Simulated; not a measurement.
# LiPb: single points about a listed cell, part 2 of 2

A set of self-consistent runs on LiPb under further strains and shifts, swapped elements, distortions that keep the symmetry, other functionals, to map its energy surface near the listed cell.

DFT PBE, scalar-relativistic, plane waves, PAW. Earlier steps stand in the parts before.

**6. Functional and cell changed: r2SCAN**

What differs from the listed cell: strain xx, yy, zz, yz, xz, xy = -0.8, -0.8, -0.8, +0.0, +0.0, +0.0 %.

input.yaml reads:

```yaml
crystal:
  lattice:
    - [3.49410576, 0.0, 0.0]
    - [0.0, 3.49410576, 0.0]
    - [0.0, 0.0, 3.49410576]
  atoms:
    - { symbol: Li, position: [0.5, 0.5, 0.5] }
    - { symbol: Pb, position: [0.0, 0.0, 0.0] }
basis:
  ecutwfc: 500
kpoints:
  mp_grid: { grid: [12, 12, 12] }
hamiltonian:
  xc: r2scan
scf:
  occupations: { method: gaussian, width: 0.1 }
output:
  forces: true
  stress: true
  eigenvalues: true
  populations: true
```

Launch:

```
> dft run input.yaml --threads 1 --pin off --max-ram 1331MiB --backend cpu --events-out ev --progress --plain --runs-dir out
```

What it wrote (excerpt; [...] marks lines left out):

```text
Warning: RAYON_NUM_THREADS=1 ignored (pool sized by the plan → 1); use --threads N
[...]
Pseudopotentials: kind: paw
Pseudopotential: Li, paw, valence charge 3, recommended cutoff 500 eV (meta_gga), Li.paw
Pseudopotential: Pb, paw, valence charge 14, recommended cutoff 500 eV (meta_gga), Pb.paw
Functional definition: r2SCAN
[...]
Crystal: 2 atoms, lattice volume = 42.659 Å³
Basis set: ecut = 500 eV, 1045 PW (Γ), exchange–correlation on 108×108×108 points (64 copies of the dense FFT grid, shifted against one another)
Bands: 13, of which v1, the nominal top of the filled ones, is band 9 counted from 1 (8 counted from 0)
Symmetry: 48 space group operations
Space group: Pm-3m (ITA 221), of the structure as read, at distance tolerance 3.5e-5 Å
k-points: 84 of 1728
[...]
SCF converged after 6 iterations
Free energy (F): -12126.609576 eV
[...]
E sigma→0 (E₀):  -12126.607955 eV
Entropy (-TS):   -0.003241 eV (-1.620 meV/atom)
Fermi energy:    8.714492 eV
[...]
--- Forces (eV/Å), atoms counted from 1 ---
  atom   1  Li     0.00000000     0.00000000     0.00000000
  atom   2  Pb    -0.00000000    -0.00000000    -0.00000000
[...]
--- Stress (GPa, compression-positive) ---
        1.686502       0.000000       0.000000
       -0.000000       1.686502       0.000000
        0.000000       0.000000       1.686502
  P = ⅓ Tr σ = 1.6865 GPa (16.865 kbar)
--- Band table (eV; the first three rows and the last of 84) ---
  k-point 0: bands = ["-39.7262", "-8.9395", "-8.9395", "-8.6394", "-8.6394", "-8.6394", "-2.6339", "11.1432", "11.1432", "11.1432", "15.2294", "15.5503", "15.5503"]
[...]
--- Löwdin populations: 2 sites ---
  site symbol       q [e]
     0     Li      2.3169
     1     Pb     14.6010
  spilling = 0.004831 (of n_electrons = 17.000000)
```

It took 8 s on 1 thread of an x86-64 CPU, shared host; peak memory 0.48 GiB.

By site:

```
atom  Löwdin electrons
 Li1              2.32
 Pb2             14.60
```

**7. A distortion of lower symmetry**

What differs from the listed cell: strain xx, yy, zz, yz, xz, xy = +3.1, +3.1, +3.1, -4.0, -4.0, -4.0 %; atoms moved by 0.03 Å root mean square, at most 0.03 Å.

input.yaml reads:

```yaml
crystal:
  lattice:
    - [3.63230904, -0.14088, -0.14088]
    - [-0.14088, 3.63230904, -0.14088]
    - [-0.14088, -0.14088, 3.63230904]
  atoms:
    - { symbol: Li, position: [0.4950821953, 0.4950821953, 0.4950821953] }
    - { symbol: Pb, position: [0.0049178047, 0.0049178047, 0.0049178047] }
basis:
  ecutwfc: 420
kpoints:
  mp_grid: { grid: [12, 12, 12] }
hamiltonian:
  xc: pbe
scf:
  occupations: { method: gaussian, width: 0.1 }
output:
  forces: true
  stress: true
  eigenvalues: true
```

Launch:

```
> dft run input.yaml --threads 1 --pin off --max-ram 1331MiB --backend cpu --events-out ev --progress --plain --runs-dir out
```

What it wrote (excerpt; [...] marks lines left out):

```text
Warning: RAYON_NUM_THREADS=1 ignored (pool sized by the plan → 1); use --threads N
[...]
Pseudopotentials: kind: paw
Pseudopotential: Li, paw, valence charge 3, recommended cutoff 420 eV (normal), Li.paw
Pseudopotential: Pb, paw, valence charge 14, recommended cutoff 420 eV (normal), Pb.paw
Functional definition: PBE
[...]
Crystal: 2 atoms, lattice volume = 47.702 Å³
Basis set: ecut = 420 eV, 931 PW (Γ), exchange–correlation on 50×50×50 points (8 copies of the dense FFT grid, shifted against one another)
Bands: 13, of which v1, the nominal top of the filled ones, is band 9 counted from 1 (8 counted from 0)
Symmetry: 6 space group operations
Space group: R3m (ITA 160), of the structure as read, at distance tolerance 3.6e-5 Å
k-points: 189 of 1728 (time reversal used)
[...]
SCF iter   1: F=—  HF=-12111.588355 eV  |F-HF|=—  |Δ(HF+E_count)|=         —  Δρ=6.15e-4  dr2=9.57e-5  ethr=1.77e-3  ⟨swp⟩=5.9  Hψ=14043  notcnv=0
[...]
SCF iter   6: F=-12111.587675 eV  HF=-12111.587675 eV  |F-HF|=1.90e-8  |Δ(HF+E_count)|=   2.74e-8  Δρ=5.27e-6  dr2=2.31e-8  ethr=5.88e-10  ⟨swp⟩=6.4  Hψ=11290  notcnv=0
[...]
SCF converged after 6 iterations
Free energy (F): -12111.587675 eV
[...]
E sigma→0 (E₀):  -12111.584535 eV
Entropy (-TS):   -0.006281 eV (-3.140 meV/atom)
Fermi energy:    7.366635 eV
[...]
--- Forces (eV/Å), atoms counted from 1 ---
  atom   1  Li     0.08590604     0.08590604     0.08590604
  atom   2  Pb    -0.08580567    -0.08580567    -0.08580567
[...]
--- Stress (GPa, compression-positive) ---
       -0.907673       1.413559       1.413559
        1.413559      -0.907673       1.413559
        1.413559       1.413559      -0.907673
  P = ⅓ Tr σ = -0.9077 GPa (-9.077 kbar)
--- Band table (eV; the first three rows and the last of 189) ---
  k-point 0: bands = ["-39.3023", "-9.4343", "-9.4343", "-9.2643", "-9.2464", "-9.2464", "-2.7206", "9.0567", "9.9407", "9.9407", "12.2352", "13.7192", "13.7192"]
[...]
```

Run time: 10 s. Hardware: 1 thread of an x86-64 CPU, shared host; peak memory 0.49 GiB.

Sizes of the forces (eV/Å): Li1 0.15, Pb2 0.15.

**8. A change within a subgroup**

What differs from the listed cell: strain xx, yy, zz, yz, xz, xy = -2.5, +0.5, +0.5, +0.0, +0.0, +0.0 %; atoms moved by 0.10 Å root mean square, at most 0.10 Å.

input.yaml reads:

```yaml
crystal:
  lattice:
    - [3.43557012, 0.0, 0.0]
    - [0.0, 3.54123012, 0.0]
    - [0.0, 0.0, 3.54123012]
  atoms:
    - { symbol: Li, position: [0.5283929585, 0.5, 0.5] }
    - { symbol: Pb, position: [-0.0283929585, 0.0, 0.0] }
basis:
  ecutwfc: 420
kpoints:
  mp_grid: { grid: [10, 10, 10] }
hamiltonian:
  xc: pbe
scf:
  occupations: { method: gaussian, width: 0.1 }
output:
  forces: true
  stress: true
  eigenvalues: true
```

Launch:

```
> dft run input.yaml --threads 1 --pin off --max-ram 1331MiB --backend cpu --events-out ev --progress --plain --runs-dir out
```

What it wrote (excerpt; [...] marks lines left out):

```text
Warning: RAYON_NUM_THREADS=1 ignored (pool sized by the plan → 1); use --threads N
[...]
Pseudopotentials: kind: paw
Pseudopotential: Li, paw, valence charge 3, recommended cutoff 420 eV (normal), Li.paw
Pseudopotential: Pb, paw, valence charge 14, recommended cutoff 420 eV (normal), Pb.paw
Functional definition: PBE
[...]
Crystal: 2 atoms, lattice volume = 43.083 Å³
Basis set: ecut = 420 eV, 839 PW (Γ), exchange–correlation on 48×48×48 points (8 copies of the dense FFT grid, shifted against one another)
Bands: 13, of which v1, the nominal top of the filled ones, is band 9 counted from 1 (8 counted from 0)
Symmetry: 8 space group operations
Space group: P4mm (ITA 99), of the structure as read, at distance tolerance 3.5e-5 Å
k-points: 126 of 1000 (time reversal used)
[...]
SCF iter   1: F=—  HF=-12111.615655 eV  |F-HF|=—  |Δ(HF+E_count)|=         —  Δρ=6.98e-4  dr2=1.66e-4  ethr=1.77e-3  ⟨swp⟩=6.1  Hψ=9512  notcnv=0
[...]
SCF iter   6: F=-12111.614949 eV  HF=-12111.614949 eV  |F-HF|=4.44e-8  |Δ(HF+E_count)|=   2.22e-8  Δρ=7.31e-6  dr2=4.46e-8  ethr=5.88e-10  ⟨swp⟩=6.2  Hψ=7281  notcnv=0
[...]
SCF converged after 6 iterations
Free energy (F): -12111.614949 eV
[...]
E sigma→0 (E₀):  -12111.614025 eV
Entropy (-TS):   -0.001848 eV (-0.924 meV/atom)
Fermi energy:    8.534331 eV
[...]
--- Forces (eV/Å), atoms counted from 1 ---
  atom   1  Li    -0.30658627    -0.00000000     0.00000000
  atom   2  Pb     0.30656715    -0.00000000     0.00000000
[...]
--- Stress (GPa, compression-positive) ---
        2.607483       0.000000       0.000000
       -0.000000       2.059989       0.000000
        0.000000       0.000000       2.059989
  P = ⅓ Tr σ = 2.2425 GPa (22.425 kbar)
--- Band table (eV; the first three rows and the last of 126) ---
  k-point 0: bands = ["-38.1164", "-8.3804", "-8.3435", "-8.1037", "-8.0874", "-8.0874", "-2.0665", "10.6352", "10.6352", "11.4141", "14.1355", "14.8909", "15.2821"]
[...]
```

Run time: 5.2 s. Hardware: 1 thread of an x86-64 CPU, shared host; peak memory 0.42 GiB.

**9. Functional and cell changed: PBEsol**

Against the listed cell: strain xx, yy, zz, yz, xz, xy = -3.5, -3.5, -3.5, +0.0, +0.0, +0.0 %.

input.yaml reads:

```yaml
crystal:
  lattice:
    - [3.3989061, 0.0, 0.0]
    - [0.0, 3.3989061, 0.0]
    - [0.0, 0.0, 3.3989061]
  atoms:
    - { symbol: Li, position: [0.5, 0.5, 0.5] }
    - { symbol: Pb, position: [0.0, 0.0, 0.0] }
basis:
  ecutwfc: 420
kpoints:
  mp_grid: { grid: [12, 12, 12] }
hamiltonian:
  xc: pbesol
scf:
  occupations: { method: gaussian, width: 0.1 }
output:
  forces: true
  stress: true
  eigenvalues: true
  populations: true
```

Launch:

```
> dft run input.yaml --threads 1 --pin off --max-ram 1331MiB --backend cpu --events-out ev --progress --plain --runs-dir out
```

What it wrote (excerpt; [...] marks lines left out):

```text
Warning: RAYON_NUM_THREADS=1 ignored (pool sized by the plan → 1); use --threads N
[...]
Pseudopotentials: kind: paw
Pseudopotential: Li, paw, valence charge 3, recommended cutoff 420 eV (normal), Li.paw
Pseudopotential: Pb, paw, valence charge 14, recommended cutoff 420 eV (normal), Pb.paw
Functional definition: PBEsol
[...]
Crystal: 2 atoms, lattice volume = 39.266 Å³
Basis set: ecut = 420 eV, 751 PW (Γ), exchange–correlation on 48×48×48 points (8 copies of the dense FFT grid, shifted against one another)
Bands: 13, of which v1, the nominal top of the filled ones, is band 9 counted from 1 (8 counted from 0)
Symmetry: 48 space group operations
Space group: Pm-3m (ITA 221), of the structure as read, at distance tolerance 3.4e-5 Å
k-points: 84 of 1728
[...]
SCF iter   1: F=—  HF=-11958.468210 eV  |F-HF|=—  |Δ(HF+E_count)|=         —  Δρ=2.55e-3  dr2=1.50e-3  ethr=1.77e-3  ⟨swp⟩=6.1  Hψ=6341  notcnv=0
[...]
SCF converged after 7 iterations
Free energy (F): -11958.466384 eV
[...]
E sigma→0 (E₀):  -11958.464439 eV
Entropy (-TS):   -0.003889 eV (-1.945 meV/atom)
Fermi energy:    9.667381 eV
[...]
--- Forces (eV/Å), atoms counted from 1 ---
  atom   1  Li     0.00000000    -0.00000000     0.00000000
  atom   2  Pb    -0.00000000     0.00000000     0.00000000
[...]
--- Stress (GPa, compression-positive) ---
        4.558238      -0.000000       0.000000
       -0.000000       4.558238       0.000000
        0.000000       0.000000       4.558238
  P = ⅓ Tr σ = 4.5582 GPa (45.582 kbar)
--- Band table (eV; the first three rows and the last of 84) ---
  k-point 0: bands = ["-36.3782", "-7.3964", "-7.3964", "-7.0350", "-7.0350", "-7.0350", "-1.5619", "12.0066", "12.0066", "12.0066", "16.2036", "16.4026", "16.4026"]
[...]
--- Löwdin populations: 2 sites ---
  site symbol       q [e]
     0     Li      2.3128
     1     Pb     14.5916
  spilling = 0.005624 (of n_electrons = 17.000000)
```

It took 3.4 s on 1 thread of an x86-64 CPU, shared host; peak memory 0.38 GiB.

Per atom:

```
atom  Löwdin electrons
 Li1              2.31
 Pb2             14.59
```

**10. Results**

What follows sums up all 2 parts.

```
step                                        case  energy (meV/atom)  pressure (GPa)  largest force (eV/Å)  gap on the mesh (eV)
   2        a distortion that keeps the symmetry               +0.0            -1.6                  0.00                  0.00
   3                  a change within a subgroup             +16.4*             4.6                  0.00                  0.00
   5  one element swapped, cell strained: Li → K                n/a             4.7                  0.00                  0.00
   6         functional and cell changed: r2SCAN                n/a             1.7                  0.00                  0.00
   7              a distortion of lower symmetry              +22.7            -0.9                  0.15                  0.00
   8                  a change within a subgroup              +7.9*             2.2                  0.31                  0.00
   9         functional and cell changed: PBEsol                n/a             4.6                  0.00                  0.00
```

Energies are counted from step 2, with the smearing taken to zero; a star marks another k mesh, which can shift energies by itself, so starred rows don't rank against the others. Other atoms or functionals have another zero of energy (n/a). A gap of 0.00 means none on the mesh at this level.

**Reading.** Among the distorted cells of the listed formula and level the largest force, 0.31 eV/Å, comes in step 8, shared by 2 atoms. The pressure is 4.6 GPa in the smallest cell and -1.6 GPa in the largest; between them shape and moved atoms count too. The distorted cells of the listed formula and level show no gap on the mesh. Spin-orbit coupling is left out for Pb.
